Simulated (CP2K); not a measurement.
Al2Pd under changes of volume

One of the cells (17.107 Å³/atom); the others are scaled copies at fixed shape and fractional positions:

```
Pd Al
1.0
     4.17127    0.00000    0.00000
     2.08564    3.61243    0.00000
     2.08564    1.20414    3.40583
Pd Al
1 2
Direct
  0.00000 0.00000 0.00000
  0.75000 0.75000 0.75000
  0.25000 0.25000 0.25000
```

The cell comes from a database or a generator and needn't be the stable form of this composition.

| Property | Result |
| --- | --- |
| Program | CP2K 2026.2 |
| Functional | PBEsol |
| Potentials or basis | POTENTIAL_UZH Pd GTH-PBE-q18, Al GTH-PBE-q3; TZVP-MOLOPT-PBE-GTH basis |
| Density cutoff | 6803 eV |
| k mesh | 8 × 8 × 8 |
| Occupations | fermi-dirac, width 0.05 eV |
| Spin | no spin polarisation |

```csv
volume (Å³/atom),energy over the lowest point (meV/atom),pressure (GPa)
16.080,32.71,9.6
16.423,15.66,6.4
16.765,4.97,3.6
17.107,0.00,1.1
17.449,0.16,-1.2
17.791,4.93,-3.2
18.133,?,?
```

**Question.** What does the run at 18.133 Å³/atom give?

**Answer.** Energy over the lowest point 13.84 meV/atom; pressure -5.1 GPa.

Worked out: A Birch-Murnaghan fit of order 3 (a polynomial in V^(-2/3)) to the other rows has its minimum at 17.27 Å³/atom with B0 = V·E''(V) = 116 GPa and B' = 4.3. It gives 13.88 meV/atom at 18.133 Å³/atom, against the run's 13.84, and -dE/dV = -5.1 GPa, against -5.1.

Energies are extrapolated to zero smearing.

Caveats: the potentials were made for another functional, which shifts forces and pressure; the basis of atomic orbitals isn't converged, which shifts pressures, moduli and gaps.

Run times: 7 timed runs behind this (PBEsol single point; inputs of 3 atoms) took 56 to 77 s of wall time each (median 65 s), on one thread of Arm Neoverse V2. Launch command: `OMP_NUM_THREADS=1 cp2k.psmp -i al2pd_eos.inp -o al2pd_eos.out`. The hosts were shared, so the times are rough.
